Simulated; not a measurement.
The system is HfTaN2.

```xyz
4
Lattice="1.5863 0.9159 5.1344 -1.5863 0.9159 5.1344 0.0000 -1.8317 5.1344" Properties=species:S:1:pos:R:3 pbc="T T T"
Ta    0.0000    0.0000    7.7016
Hf    0.0000    0.0000    0.0000
N     0.0000    0.0000   11.5478
N     0.0000    0.0000    3.8554
```

The cell comes from a database or a generator and needn't be the stable form of this composition.

- Program: an electronic-structure code
- Task: relaxation of cell and atoms
- Functional: PBEsol
- Potentials or basis: built-in PAW
- Cutoff: 420 eV (not typed: the program's choice for these potentials)
- k mesh: 10 × 10 × 10
- Occupations: fermi-dirac, width 0.05 eV
- Spin: no spin polarisation
- Hubbard terms: Hf d U = 2 eV, Ta d U = 2 eV

At the start: volume 11.19 Å³/atom.

Problem. Where does the relaxation end?

Solution. It ends after 8 steps and the volume is 10.99 Å³/atom (-1.8 %); space group R-3m (No. 166, to 0.05 Å).

The path:
```tsv
step	energy change (eV)	largest force (eV/Å)	volume (Å³)
1	0.0000	0.1065	44.76
2	-0.0149	0.0601	43.57
3	-0.0171	0.0429	43.97
4	-0.0172	0.0232	43.97
5	-0.0173	0.0008	43.96
6	-0.0149	0.0003	43.96
7	-0.0149	0.0000	43.95
8	-0.0149	0.0000	43.95
```

Final structure:
```
CELL_PARAMETERS angstrom
1.57581 0.90979 5.10941
-1.57581 0.90979 5.10941
0.00000 -1.81959 5.10941
ATOMIC_POSITIONS crystal
Ta 0.50000 0.50000 0.50000
Hf 0.00000 0.00000 0.00000
N 0.75038 0.75038 0.75038
N 0.24962 0.24962 0.24962
```

Caveat: the plane-wave basis is chosen anew once the cell has moved, so the energies of steps on either side of that aren't comparable; the pressure holds a Pulay correction of +0.5 GPa for the finite cutoff; U without spin polarisation on a metal has little footing; the PAW data sets come from PBE, with cores solved anew for the run's functional, which leaves a small shift of forces and pressure.

The PBEsol+U cell relaxation behind this (4 atoms in its input) took 54 s (wall time) on 2 threads of Arm Neoverse V1, with a peak memory of 0.58 GiB. Command: `dft run input.yaml --threads 2 --pin off --max-ram 5632MiB --backend cpu --events-out ev --progress --plain --runs-dir out`. The host was shared, so the time is rough. The program was a development build.
